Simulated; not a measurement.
# Si: a Si vacancy, part 2 of 4

What does a Si vacancy do to the electrons of Si? The defect is relaxed in a supercell and its densities are compared with the perfect crystal's.

DFT PBE, scalar-relativistic, plane waves, PAW. The steps go on from the part before.

### 3 Relaxing the defect cell

Atoms within 3.2 Å of the site are nudged at random by about 0.03 Å and given small starting moments, so that symmetry and spin can break.

Input file input.yaml:

```yaml
crystal:
  lattice:
    - [7.5896, 0.0, 0.0]
    - [-3.7948, 6.572786, 0.0]
    - [0.0, 0.0, 12.7099]
  atoms:
    - { symbol: Si, position: [0.0, 0.5, 0.4062] }
    - { symbol: Si, position: [0.5, 0.0, 0.4062] }
    - { symbol: Si, position: [0.5, 0.5, 0.4062] }
    - { symbol: Si, position: [0.0, 0.0, 0.9062] }
    - { symbol: Si, position: [0.0, 0.5, 0.9062] }
    - { symbol: Si, position: [0.5, 0.0, 0.9062] }
    - { symbol: Si, position: [0.5, 0.5, 0.9062] }
    - { symbol: Si, position: [0.0, 0.0, 0.0938] }
    - { symbol: Si, position: [0.0, 0.5, 0.0938] }
    - { symbol: Si, position: [0.5, 0.0, 0.0938] }
    - { symbol: Si, position: [0.5, 0.5, 0.0938] }
    - { symbol: Si, position: [-0.0040193258, 0.0034653854, 0.592435129], spin: 0.5 }
    - { symbol: Si, position: [0.0, 0.5, 0.5938] }
    - { symbol: Si, position: [0.5, 0.0, 0.5938] }
    - { symbol: Si, position: [0.5, 0.5, 0.5938] }
    - { symbol: Si, position: [0.1666248362, 0.3340593601, 0.3434056632], spin: 0.5 }
    - { symbol: Si, position: [0.1656172658, 0.8333961685, 0.3403117934], spin: 0.5 }
    - { symbol: Si, position: [0.666667, 0.333333, 0.3437] }
    - { symbol: Si, position: [0.6648696764, 0.8416617194, 0.3407024996], spin: 0.5 }
    - { symbol: Si, position: [0.333333, 0.166667, 0.8437] }
    - { symbol: Si, position: [0.333333, 0.666667, 0.8437] }
    - { symbol: Si, position: [0.833333, 0.166667, 0.8437] }
    - { symbol: Si, position: [0.833333, 0.666667, 0.8437] }
    - { symbol: Si, position: [0.166667, 0.333333, 0.1563] }
    - { symbol: Si, position: [0.166667, 0.833333, 0.1563] }
    - { symbol: Si, position: [0.666667, 0.333333, 0.1563] }
    - { symbol: Si, position: [0.666667, 0.833333, 0.1563] }
    - { symbol: Si, position: [0.333333, 0.166667, 0.6563] }
    - { symbol: Si, position: [0.333333, 0.666667, 0.6563] }
    - { symbol: Si, position: [0.833333, 0.166667, 0.6563] }
    - { symbol: Si, position: [0.833333, 0.666667, 0.6563] }
magnetization:
  spin_polarized: true
basis:
  ecutwfc: 420
  fft_grid_basis: typed
kpoints:
  mp_grid: { grid: [3, 3, 1] }
hamiltonian:
  xc: pbe
  pseudopotentials: { kind: paw }
scf:
  occupations: { method: gaussian, width: 0.05 }
output:
  forces: true
  stress: false
  eigenvalues: false
  bader: false
  write_density: false
  volumetric_format: npy
  populations: true
relax:
  adjacent_minimum: "off"
  max_steps: 30
  f_tol: 0.05
```

The run is started by

```bash
$ dft run input.yaml --threads 4 --pin off --max-ram 10240MiB --backend cpu --events-out ev --progress --plain --runs-dir out
```

Standard output:

```text
settings of this run that can trade accuracy for cost: output.eigenvalues: false. Do not mix this run's numbers with those of runs without the same settings; the input reference describes each key
Warning: RAYON_NUM_THREADS=4 ignored (pool sized by the plan → 4); use --threads N
Engine: dft, aarch64-unknown-linux-gnu
Pseudopotentials: kind: paw
Pseudopotential: Si, paw, valence charge 4, recommended cutoff 420 eV (normal), Si.paw
Functional definition: PBE
  parameter kappa = 0.804
  parameter beta = 0.06672455060314922
  exchange = pbe_x(kappa = kappa, mu = beta*pi^2/3)
  correlation = pbe_c(beta = beta)
Crystal: 31 atoms, lattice volume = 634.031 Å³
Basis set: ecut = 420 eV, 12427 PW (Γ), exchange–correlation on 108×108×180 points (8 copies of the dense FFT grid, shifted against one another)
Bands: 94, of which v1, the nominal top of the filled ones, is band 62 counted from 1 (61 counted from 0)
Symmetry: 1 space group operations
Space group: P1 (ITA 1), of the structure as read, at distance tolerance 8.6e-5 Å
Magnetic group: BNS 1.1 (UNI 1), of the structure as read, at distance tolerance 8.6e-5 Å
k-points: 5 of 9 (time reversal used)
Non-local potential: Si, projectors of the file, l = 0: 2, l = 1: 2, l = 2: 2
PAW form: soft (Blöchl's): semilocal exchange-correlation on the pseudo side does not see the compensation charge
PAW one-centre angular grid: Si, 110 points (default); XC on 64 Gauss nodes
Initial density: superposition of atomic densities (chi_scale 0.1, normalization cell)
Starting moments: Σ|m| = 2 μB on 4 of 31 sites
Initial wavefunctions: pseudopotential atomic-orbital guess
Functional: x = pbe(κ = 0.804, μ = 0.2195149727645171), c = pbe(β = 0.06672455060314922)
SCF iter   1: F=—  HF=-19708.944772 eV  |F-HF|=—  |Δ(HF+E_count)|=         —  Δρ=2.30e-2 (↑2.26e-2 ↓2.30e-2)  dr2=1.28e1  dr2_m=4.03e-2  M=0.875 μB ∫|m|=0.981 μB  β_m=0.30  ethr=3.10e-3  ⟨swp⟩=7.2  Hψ=4691  notcnv=0  defer=31
preconditioner: auto → Kerker (q_TF=auto, 2.079 Å⁻¹)  [metal: Δε(μ)=0.008 eV  Ē_g=7.923 eV  σ=0.050 eV  W_gap=0.09  n_scr=98 (ndim 8)  ℏωp=16.4 eV  f_vac=0.000  D(μ)=14.92/eV (n_scr^D=98)]
spin=Collinear: Kerker preconditioning applied to the charge; magnetization (m = ρ↑ − ρ↓) channel mixes plain (no charge-response kernel on spin).
SCF iter   2: F=—  HF=-19707.830731 eV  |F-HF|=—  |Δ(HF+E_count)|=    1.11e0  Δρ=1.76e-2 (↑1.73e-2 ↓1.76e-2)  dr2=7.74e0  dr2_m=2.48e-2  M=0.746 μB ∫|m|=0.844 μB  β_m=0.30  ethr=3.10e-3  ⟨swp⟩=1.0  Hψ=1090  notcnv=0  defer=35
SCF iter   3: F=—  HF=-19706.045538 eV  |F-HF|=—  |Δ(HF+E_count)|=    1.79e0  Δρ=3.71e-3 (↑3.03e-3 ↓3.71e-3)  dr2=2.55e-1  dr2_m=2.13e-2  M=0.352 μB ∫|m|=0.519 μB  β_m=0.30  ethr=3.10e-3  ⟨swp⟩=3.0  Hψ=1216  notcnv=0  defer=35
SCF iter   4: F=—  HF=-19706.072471 eV  |F-HF|=—  |Δ(HF+E_count)|=   2.69e-2  Δρ=2.76e-3 (↑2.21e-3 ↓2.76e-3)  dr2=1.54e-1  dr2_m=1.24e-2  M=0.315 μB ∫|m|=0.450 μB  β_m=0.30  ethr=2.05e-4  ⟨swp⟩=1.5  Hψ=1103  notcnv=0  defer=248
SCF iter   5: F=—  HF=-19706.146436 eV  |F-HF|=—  |Δ(HF+E_count)|=   7.40e-2  Δρ=1.42e-3 (↑1.42e-3 ↓1.19e-3)  dr2=5.94e-2  dr2_m=5.59e-3  M=0.395 μB ∫|m|=0.471 μB  β_m=0.30  ethr=1.24e-4  ⟨swp⟩=2.0  Hψ=1114  notcnv=0  defer=248
SCF iter   6: F=—  HF=-19706.143178 eV  |F-HF|=—  |Δ(HF+E_count)|=   3.26e-3  Δρ=1.09e-3 (↑1.06e-3 ↓1.09e-3)  dr2=1.29e-2  dr2_m=4.46e-3  M=0.284 μB ∫|m|=0.370 μB  β_m=0.30  ethr=4.79e-5  ⟨swp⟩=1.3  Hψ=770  notcnv=0  defer=248
SCF iter   7: F=—  HF=-19706.157998 eV  |F-HF|=—  |Δ(HF+E_count)|=   1.48e-2  Δρ=7.45e-4 (↑7.38e-4 ↓7.45e-4)  dr2=2.10e-3  dr2_m=3.04e-3  M=0.241 μB ∫|m|=0.319 μB  β_m=0.30  ethr=1.04e-5  ⟨swp⟩=2.0  Hψ=1375  notcnv=0  defer=248
Mixer restart at iter 7: flushing history
spin-set hold released at iteration 7 (site moments contracting): the magnetisation degrees of freedom join the quasi-Newton model from the next iteration; the mixer history was flushed
SCF iter   8: F=—  HF=-19706.161193 eV  |F-HF|=—  |Δ(HF+E_count)|=   3.20e-3  Δρ=5.87e-4 (↑5.75e-4 ↓5.87e-4)  dr2=1.45e-3  dr2_m=1.87e-3  M=0.230 μB ∫|m|=0.294 μB  β_m=0.65  ethr=1.69e-6  ⟨swp⟩=2.7  Hψ=1156  notcnv=0  defer=248
SCF iter   9: F=—  HF=-19706.166974 eV  |F-HF|=—  |Δ(HF+E_count)|=   5.78e-3  Δρ=1.45e-4 (↑1.45e-4 ↓9.98e-5)  dr2=2.12e-4  dr2_m=8.02e-5  M=0.207 μB ∫|m|=0.236 μB  β_m=0.82  ethr=1.17e-6  ⟨swp⟩=2.8  Hψ=1327  notcnv=0  defer=248
SCF iter  10: F=—  HF=-19706.167522 eV  |F-HF|=—  |Δ(HF+E_count)|=   5.48e-4  Δρ=1.38e-4 (↑6.57e-5 ↓1.38e-4)  dr2=2.50e-4  dr2_m=5.89e-5  M=0.211 μB ∫|m|=0.252 μB  β_m=0.91  ethr=1.71e-7  ⟨swp⟩=2.8  Hψ=1419  notcnv=0  defer=248
SCF iter  11: F=—  HF=-19706.167814 eV  |F-HF|=—  |Δ(HF+E_count)|=   2.92e-4  Δρ=1.00e-4 (↑9.20e-5 ↓1.00e-4)  dr2=1.86e-5  dr2_m=5.33e-5  M=0.212 μB ∫|m|=0.275 μB  β_m=0.96  ethr=1.71e-7  ⟨swp⟩=2.1  Hψ=1222  notcnv=0  defer=248
SCF iter  12: F=—  HF=-19706.168553 eV  |F-HF|=—  |Δ(HF+E_count)|=   7.39e-4  Δρ=9.39e-5 (↑9.39e-5 ↓6.63e-5)  dr2=5.27e-5  dr2_m=3.64e-5  M=0.218 μB ∫|m|=0.363 μB  β_m=0.96  ethr=1.50e-8  ⟨swp⟩=5.1  Hψ=2916  notcnv=0
SCF iter  13: F=—  HF=-19706.169047 eV  |F-HF|=—  |Δ(HF+E_count)|=   4.94e-4  Δρ=6.85e-5 (↑6.85e-5 ↓3.35e-5)  dr2=1.01e-4  dr2_m=1.41e-5  M=0.221 μB ∫|m|=0.444 μB  β_m=0.98  ethr=1.50e-8  ⟨swp⟩=5.1  Hψ=2885  notcnv=0
SCF iter  14: F=—  HF=-19706.169246 eV  |F-HF|=—  |Δ(HF+E_count)|=   1.99e-4  Δρ=1.53e-5 (↑1.53e-5 ↓1.19e-5)  dr2=3.51e-5  dr2_m=3.24e-7  M=0.222 μB ∫|m|=0.524 μB  β_m=0.99  ethr=1.50e-8  ⟨swp⟩=4.0  Hψ=1997  notcnv=0  defer=248
SCF iter  15: F=—  HF=-19706.169237 eV  |F-HF|=—  |Δ(HF+E_count)|=   8.44e-6  Δρ=1.33e-5 (↑7.20e-6 ↓1.33e-5)  dr2=2.51e-6  dr2_m=4.94e-7  M=0.222 μB ∫|m|=0.512 μB  β_m=0.99  ethr=1.50e-8  ⟨swp⟩=4.0  Hψ=2277  notcnv=0
SCF iter  16: F=—  HF=-19706.169243 eV  |F-HF|=—  |Δ(HF+E_count)|=   5.66e-6  Δρ=9.61e-6 (↑2.91e-6 ↓9.61e-6)  dr2=5.63e-6  dr2_m=1.20e-7  M=0.222 μB ∫|m|=0.536 μB  β_m=0.92  ethr=2.02e-9  ⟨swp⟩=4.1  Hψ=2585  notcnv=0
SCF iter  17: F=-19706.169244 eV  HF=-19706.169244 eV  |F-HF|=6.53e-7  |Δ(HF+E_count)|=   1.66e-6  Δρ=3.45e-6 (↑1.08e-6 ↓3.45e-6)  dr2=7.85e-7  dr2_m=1.50e-8  M=0.222 μB ∫|m|=0.530 μB  ethr=2.02e-9  ⟨swp⟩=3.3  Hψ=2157  notcnv=0
SCF 1 converged in 17 iterations: F = -19706.169244 eV  dr2 = 7.85e-7
relax step   1: F+E_penalty+E_count = -19706.16924380 eV  Δ(F+E_penalty+E_count) = +0.000e0 eV  max|allowed force component| = 6.522e-1 eV/Å  Δτ_max = 0.0000 Å  (17 SCF iters, dr2 threshold 6.25e-5 eV, accepted)
[... 18 lines left out ...]
relax step   2: F+E_penalty+E_count = -19706.40081032 eV  Δ(F+E_penalty+E_count) = -2.316e-1 eV  max|allowed force component| = 3.219e-1 eV/Å  Δτ_max = 0.1485 Å  (9 SCF iters, dr2 threshold 2.66e-5 eV, accepted)
[... 22 lines left out ...]
relax step   3: F+E_penalty+E_count = -19706.47736373 eV  Δ(F+E_penalty+E_count) = -7.655e-2 eV  max|allowed force component| = 1.843e-1 eV/Å  Δτ_max = 0.1994 Å  (13 SCF iters, dr2 threshold 6.47e-6 eV, accepted)
[... 11 lines left out ...]
relax step   4: F+E_penalty+E_count = -19706.50756200 eV  Δ(F+E_penalty+E_count) = -3.020e-2 eV  max|allowed force component| = 1.198e-1 eV/Å  Δτ_max = 0.1258 Å  (7 SCF iters, dr2 threshold 8.28e-6 eV, accepted)
[... 9 lines left out ...]
relax step   5: F+E_penalty+E_count = -19706.51139099 eV  Δ(F+E_penalty+E_count) = -3.829e-3 eV  max|allowed force component| = 5.710e-2 eV/Å  Δτ_max = 0.0474 Å  (5 SCF iters, dr2 threshold 4.71e-6 eV, accepted)
[... 12 lines left out ...]
relax step   6: F+E_penalty+E_count = -19706.51056119 eV  Δ(F+E_penalty+E_count) = +8.298e-4 eV  max|allowed force component| = 9.051e-2 eV/Å  Δτ_max = 0.0877 Å  (8 SCF iters, rejected (line search))
[... 11 lines left out ...]
relax step   7: F+E_penalty+E_count = -19706.51457284 eV  Δ(F+E_penalty+E_count) = -3.182e-3 eV  max|allowed force component| = 7.809e-3 eV/Å  Δτ_max = 0.0400 Å  (7 SCF iters, accepted)
SCF converged after 7 iterations
Magnetization: -0.0000 μB (62.0000 up, 62.0000 down)
Absolute magnetization: 0.0000 μB (∫|ρ↑−ρ↓|, with the PAW one-centre terms)
Spin contamination: 0.0000 ħ² per cell (⟨S²⟩ above its minimum at these occupations)
Per-site moments (μB) at R_I (Å): [(-1.341579038660485e-7, 0.967148139496565), (-1.326185149152864e-7, 0.9670956759774785), (-1.3296763861145478e-7, 0.9671746276127824), (-1.553332614159695e-7, 0.9631555017102463), (-1.6710549205772797e-7, 0.9665848310604604), (-1.688892339002032e-7, 0.9665067350378331), (-1.7511973760187935e-7, 0.9666528729403442), (-2.7048458000147214e-8, 0.9659793912437613), (3.6657300249346566e-8, 0.9648898714355203), (3.3385654375100673e-8, 0.9649104813964745), (2.3795634781774947e-8, 0.9648896098410624), (-2.691276488815676e-6, 0.9948751340376637), (-1.6686633071866983e-7, 0.9645316342468417), (-1.6141436337749832e-7, 0.9646440208852995), (-1.795535355009942e-7, 0.9645015391022568), (7.46453118035035e-7, 0.9793531581902464), (5.792175586675366e-7, 0.9786376210735167), (-4.791231629632285e-8, 0.9670956759774785), (6.084922323472144e-7, 0.9786835533146364), (-1.81011344143342e-7, 0.963235040644123), (-1.9681658297024776e-7, 0.9665067350378331), (-1.7914337885716555e-7, 0.9632988595377736), (-1.8067766404393734e-7, 0.9631555017102463), (-2.550958204289505e-8, 0.9659793912437613), (2.2371919154968043e-8, 0.9662336722955566), (-1.7708811131294012e-7, 0.9648896098410624), (5.958339601575064e-9, 0.96614853822243), (4.6110158285390346e-8, 0.9645015391022568), (-1.9614748357000817e-7, 0.9679457902248447), (3.552551645537286e-8, 0.9645316342468417), (4.8086750177259365e-8, 0.9645355653671078)]
Free energy (F): -19706.514573 eV
Harris-Foulkes:  -19706.514573 eV  (|F-HF|=1.53e-8)
Internal energy: -19706.508277 eV  (E = F + TS)
E sigma→0 (E₀):  -19706.511425 eV
Entropy (-TS):   -0.006296 eV (-0.203 meV/atom)
Fermi energy:    5.937420 eV
--- Per-component energies (eV) ---
  E_band       = 127.521737
  E_kinetic    = 1234.678899
  E_local      = -855.832336  (includes V_loc(G=0)·N_el)
  E_nonlocal   = 802.405890
  E_hartree    = 230.356855
  E_xc         = -1704.057457
  E_vxc        = -1439.950845  (∫ρ·V_xc dr)
  E_paw        = -15893.794179  (= ΣΔE_a)
  E_vpaw       = -74.492959  (= ΣTr[D̂ρ^β])
  E_aug_tail   = 0.000189  (compensation charges beyond the density's cutoff)
  E_ewald      = -3520.266138
  E_smearing   = -0.006296  (= −TS)
  E_closure    = 0.000000  (closes the sum)
  Σ components = -19706.514573   (vs F -19706.514573, Δ=0.00e0)
--- Forces (eV/Å), atoms counted from 1 ---
  atom   1  Si     0.00455117     0.00152149    -0.00007244
  atom   2  Si     0.00303499    -0.00489634     0.00044127
  atom   3  Si    -0.00570972    -0.00064310     0.00055877
  atom   4  Si    -0.00061492     0.00021856     0.00312220
  atom   5  Si     0.00076200     0.00063667     0.00532895
  atom   6  Si    -0.00012175    -0.00095063     0.00514604
  atom   7  Si    -0.00149847     0.00098859     0.00633655
  atom   8  Si     0.00074258    -0.00100733     0.00376486
  atom   9  Si     0.00105771     0.00059927    -0.00097949
  atom  10  Si    -0.00004779    -0.00148401    -0.00029642
  atom  11  Si    -0.00052743     0.00038520    -0.00057079
  atom  12  Si    -0.00009893    -0.00119508    -0.00182860
  atom  13  Si    -0.00412583    -0.00219332     0.00035737
  atom  14  Si    -0.00029951     0.00459439     0.00041670
  atom  15  Si     0.00399556    -0.00246510     0.00121756
  atom  16  Si     0.00141166     0.00403840    -0.00439548
  atom  17  Si     0.00021179    -0.00087824    -0.00036220
  atom  18  Si    -0.00025608    -0.00073696     0.00122763
  atom  19  Si    -0.00304274     0.00062279    -0.00215033
  atom  20  Si     0.00395506     0.00304885    -0.00731821
  atom  21  Si     0.00092388    -0.00036662    -0.00780950
  atom  22  Si    -0.00320194     0.00221850    -0.00742036
  atom  23  Si    -0.00058078    -0.00446223    -0.00778701
  atom  24  Si    -0.00096693    -0.00297164     0.00131191
  atom  25  Si    -0.00383269     0.00206458     0.00039474
  atom  26  Si     0.00042203    -0.00014371     0.00584586
  atom  27  Si     0.00320770     0.00269908     0.00112780
  atom  28  Si    -0.00136459    -0.00150217     0.00222658
  atom  29  Si    -0.00038760     0.00047602    -0.00150179
  atom  30  Si     0.00179595    -0.00092060     0.00042743
  atom  31  Si     0.00060623     0.00270358     0.00323547
  max |Σ_I F_I| component: 4.93e-6 eV/Å
--- Relaxed structure (7 steps of the walk, 6 accepted, 0 SCFs on fresh bases) ---
  F+E_penalty+E_count = -19706.51457284 eV   max|allowed force component| = 7.809e-3 eV/Å
  atoms:
    - { symbol: Si, position: [0.004182740720087341, 0.5024642886443921, 0.40650465384046974] }
    - { symbol: Si, position: [0.4974641280016545, -0.004225889556942089, 0.4064381184471785] }
    - { symbol: Si, position: [0.4975517752484686, 0.5025208773818487, 0.406500322576215] }
    - { symbol: Si, position: [-0.00020011884245613797, 0.0004756013281756424, 0.9079939758196646] }
    - { symbol: Si, position: [-0.0016338646370549492, 0.4996689109263115, 0.9067422312442712] }
    - { symbol: Si, position: [0.5004930226966071, 0.0018358642515371691, 0.9066950742309632] }
    - { symbol: Si, position: [0.500468895694798, 0.4996727033676926, 0.9067246558621993] }
    - { symbol: Si, position: [-0.00035790077554072346, -8.589564517602457e-5, 0.09341026694776879] }
    - { symbol: Si, position: [0.0010980490071924032, 0.5005548139739198, 0.09674966362855579] }
    - { symbol: Si, position: [0.4992074569170952, -0.0010186432083463604, 0.09660016800071503] }
    - { symbol: Si, position: [0.4987723958708177, 0.5006735120880047, 0.09677335194229077] }
    - { symbol: Si, position: [0.00015380188695255617, 0.0018447620585466203, 0.5548326852642144] }
    - { symbol: Si, position: [-0.0014753997424682974, 0.5003516623928471, 0.5911514345337426] }
    - { symbol: Si, position: [0.5003700790041268, 0.001914426790304754, 0.591100838207952] }
    - { symbol: Si, position: [0.5007707223806893, 0.500270674387383, 0.5911409917052732] }
    - { symbol: Si, position: [0.15046569952451094, 0.30166482800774447, 0.3573915737947871] }
    - { symbol: Si, position: [0.1509877870268086, 0.848842182914878, 0.35641963635658475] }
    - { symbol: Si, position: [0.666402292200895, 0.3335777897486596, 0.3472050464804978] }
    - { symbol: Si, position: [0.6974656153321553, 0.8490387037315523, 0.3566934543525339] }
    - { symbol: Si, position: [0.3291281931379701, 0.16512392836617054, 0.8390769807881217] }
    - { symbol: Si, position: [0.33310746674824415, 0.6670917872177198, 0.8433118572714678] }
    - { symbol: Si, position: [0.8350968161183209, 0.16514966683757357, 0.8391069283274954] }
    - { symbol: Si, position: [0.8351674650797332, 0.6711825990374731, 0.8390722816885837] }
    - { symbol: Si, position: [0.1639714054059281, 0.3286234844935148, 0.1644812803413196] }
    - { symbol: Si, position: [0.1643859448137897, 0.8354589178989826, 0.16399922674474274] }
    - { symbol: Si, position: [0.666398896346167, 0.3335842714799229, 0.15929414487736804] }
    - { symbol: Si, position: [0.6705815224380707, 0.8355555153486226, 0.16412933691339435] }
    - { symbol: Si, position: [0.32110302835761684, 0.1614872980664271, 0.6469203791341626] }
    - { symbol: Si, position: [0.3331741169334932, 0.6673340978338538, 0.6555059245283184] }
    - { symbol: Si, position: [0.8391545533303759, 0.1615909329012389, 0.6470037178531903] }
    - { symbol: Si, position: [0.8396348663749517, 0.6803599603351664, 0.6467848834959576] }
--- Löwdin populations: 31 sites ---
  site symbol       q [e]    m [muB]
     0     Si      3.9506    -0.0000
     1     Si      3.9503    -0.0000
     2     Si      3.9507    -0.0000
     3     Si      3.9518    -0.0000
     4     Si      3.9513    -0.0000
     5     Si      3.9513    -0.0000
     6     Si      3.9513    -0.0000
     7     Si      3.9475    -0.0000
     8     Si      3.9491     0.0000
     9     Si      3.9492     0.0000
    10     Si      3.9492     0.0000
    11     Si      3.9365    -0.0000
    12     Si      3.9496    -0.0000
    13     Si      3.9497    -0.0000
    14     Si      3.9496    -0.0000
    15     Si      4.0268     0.0000
    16     Si      4.0286     0.0000
    17     Si      3.9640    -0.0000
    18     Si      4.0282     0.0000
    19     Si      3.9533    -0.0000
    20     Si      3.9712    -0.0000
    21     Si      3.9533    -0.0000
    22     Si      3.9531    -0.0000
    23     Si      3.9442    -0.0000
    24     Si      3.9450    -0.0000
    25     Si      3.9699    -0.0000
    26     Si      3.9448    -0.0000
    27     Si      3.9707     0.0000
    28     Si      3.9659    -0.0000
    29     Si      3.9708     0.0000
    30     Si      3.9706     0.0000
  spilling = 0.009695 (of n_electrons = 124.000000)
settings of this run that can trade accuracy for cost: output.eigenvalues: false. Do not mix this run's numbers with those of runs without the same settings; the input reference describes each key
```

Wall time 2.3 min (4 threads of Arm Neoverse V2, shared host); peak memory 1.6 GiB.

```csv
step,energy from step 1 (eV),largest force component (eV/Å)
1,0.000,0.652
2,-0.232,0.322
3,-0.308,0.184
4,-0.338,0.120
5,-0.342,0.057
6,-0.341,0.091
7,-0.345,0.008
```

(Continued in part 3 of 4.)
